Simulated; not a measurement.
**SrNbO3 (Pm-3m): convergence test of the k-point mesh from a Python script**

How fine a k-point mesh does SrNbO3 (Pm-3m) need? Wanted for SrNbO3 (Pm-3m): a convergence test of the k-point mesh.

Program: the Python package of the program. Level of theory: DFT with a functional composed in the script, plane waves, PAW. These are calculated values, not measurements.

### 1 The structure

Symmetry: Pm-3m, No. 221, cubic system. The conventional cell has a = 4.070 Å, b = 4.070 Å, c = 4.070 Å, α = 90.00°, β = 90.00°, γ = 90.00°. Sr (site symmetry m-3m) is surrounded by 12 O at 2.88 Å. Nb (site symmetry m-3m) has 6 O at 2.03 Å as nearest neighbours. O (site symmetry 4/mmm) is surrounded by 2 Nb at 2.03 Å and 4 Sr at 2.88 Å.

The script holds or builds the structure itself.

### 2 Script

File kconv_srnbo3.py:

```python
"""Convergence of SrNbO3 with the k-point mesh."""

import csv

import dft as az


def main() -> None:
    lattice = az.Lattice.of(
        [4.06968976, 0.0, 0.0],
        [0.0, 4.06968976, 0.0],
        [0.0, 0.0, 4.06968976],
    )
    sites = [
        ("Sr", [0.5, 0.5, 0.5]),
        ("Nb", [0.0, 0.0, 0.0]),
        ("O", [0.0, 0.5, 0.0]),
        ("O", [0.0, 0.0, 0.5]),
        ("O", [0.5, 0.0, 0.0]),
    ]
    xtal = az.Crystal(lattice=lattice)
    for symbol, position in sites:
        xtal = xtal.atom(symbol, position)

    calculation = (
        xtal.calculation()
        .pseudopotentials("paw")
        .occupations("Fermi-Dirac", width=0.05)
        .mixing("msr1", beta=0.3)
        .functional(exchange="b88", correlation="pbe")
        .basis(530)
        .accuracy("medium")
        .scf(tolerance=1e-06, max_iterations=80)
        .forces()
        .stress()
    )

    rows = []
    for value in [0.9, 0.7, 0.55, 0.45, 0.35]:
        rep = calculation.kpoints(spacing=value).run(threads=1).report
        rows.append((value, rep["free_energy_ev"] / len(rep["lattice"]["sites"]), rep["n_iterations"], sum(rep["stress_gpa"][i][i] for i in range(3)) / 3, max(abs(f) for row in rep["forces_ev_ang"] for f in row), rep["n_kpoints"]))

    with open("kconv.csv", "w", newline="") as handle:
        writer = csv.writer(handle)
        writer.writerow(["spacing (1/A)", "F/atom (eV)", "iterations", "P (GPa)", "max force (eV/A)", "k-points"])
        writer.writerows([round(v, 5) if isinstance(v, float) else v for v in row] for row in rows)

    # the last row is the reference
    for row in rows[:-1]:
        shift = 1000 * (row[1] - rows[-1][1])
        print(f"{row[0]}: {shift:+.2f} meV/atom" + ("  (within 2 meV)" if abs(shift) < 2 else ""))


if __name__ == "__main__":
    main()
```

### 3 The calls as engine input

The package turns the script's settings into the engine's input (first run):

```yaml
crystal:
  lattice:
    - [4.06968976, 0.0, 0.0]
    - [0.0, 4.06968976, 0.0]
    - [0.0, 0.0, 4.06968976]
  atoms:
    - { symbol: Sr, position: [0.5, 0.5, 0.5] }
    - { symbol: Nb, position: [0.0, 0.0, 0.0] }
    - { symbol: O, position: [0.0, 0.5, 0.0] }
    - { symbol: O, position: [0.0, 0.0, 0.5] }
    - { symbol: O, position: [0.5, 0.0, 0.0] }
accuracy: medium
basis:
  ecutwfc: 530.0
kpoints:
  mp_grid:
    kspacing: 0.9
hamiltonian:
  xc:
    exchange: b88
    correlation: pbe
  pseudopotentials:
    kind: paw
scf:
  max_iter: 80
  convergence:
    dr2_threshold: 1.0e-06
  mixing:
    algorithm: msr1
    beta: 0.3
  occupations:
    method: fermi_dirac
    width: 0.05
output:
  forces: true
  stress: true
```

### 4 The run

Started as:

```
$ python kconv_srnbo3.py
```

What it wrote:

```text
DeckWarning: scf.convergence.dr2_threshold = 1e-6 eV is looser than this run's default, which is 1e-7 eV or tighter. The error in the forces grows as the threshold's square root, so leave the key out unless less accurate forces are enough
DeckWarning: output.stress: scf.convergence.dr2_threshold = 1e-6 eV is looser than the 5e-10 eV advised for a printed stress (1e-10 eV for each atom of the cell: 5). What an SCF threshold leaves in a stress goes as its square root, and in the free energy as [...]
0.9: +12.19 meV/atom
0.7: +3.42 meV/atom
0.55: +3.42 meV/atom
0.45: +16.84 meV/atom
```

(Warnings from the package without file and line, shortened.)

It took 4.8 s on 1 thread, shared host.

File kconv.csv afterwards:

```csv
spacing (1/A),F/atom (eV),iterations,P (GPa),max force (eV/A),k-points
0.9,-1967.40652,6,-1.70131,0.0,4
0.7,-1967.41529,6,-0.81904,0.0,4
0.55,-1967.41529,6,-0.81904,0.0,4
0.45,-1967.40187,6,-0.6431,0.0,10
0.35,-1967.41871,6,-0.96971,0.0,10
```

### 5 Inputs of later runs

The engine's inputs for some of the other runs:

Run 2, against run 1:

```diff
@@ -17 +17 @@
-    kspacing: 0.9
+    kspacing: 0.7
```

Run 4, against run 1:

```diff
@@ -17 +17 @@
-    kspacing: 0.9
+    kspacing: 0.45
```

Run 5, against run 1:

```diff
@@ -17 +17 @@
-    kspacing: 0.9
+    kspacing: 0.35
```

### 6 The engine's runs

From the records of these 5 runs:

| run | k spacing | energy from run 5 (meV/atom) | pressure (GPa) | SCF cycles | CPU time (s) |
| --- | --- | --- | --- | --- | --- |
| 1 | 0.9 | 12.19 | -1.70 | 6 | 0.6 |
| 2 | 0.7 | 3.42 | -0.82 | 6 | 0.45 |
| 3 | 0.55 | 3.42 | -0.82 | 6 | 0.65 |
| 4 | 0.45 | 16.84 | -0.64 | 6 | 0.98 |
| 5 | 0.35 | 0.00 | -0.97 | 6 | 0.72 |

Energies are free energies F = E - TS of the smeared occupations. 

### 7 Outcome

| quantity | value |
| --- | --- |
| runs compared | 5 |
| last run but one, from the last | +16.84 meV/atom |
| within 5 meV/atom of the last run from | no earlier run |

The last two runs still differ by 16.8 meV/atom, so the sweep hasn't reached convergence. Reading the output:
- The cell holds an odd number of electrons and is run without spin, so a magnetic state may lie lower.
- A Fermi-Dirac width this large means warm electrons, whose thermal share enters the free energy.
- This cell is a computed structure, which may not be the phase found in nature.
- Shifts are counted from the finest mesh, which is itself no proven limit.
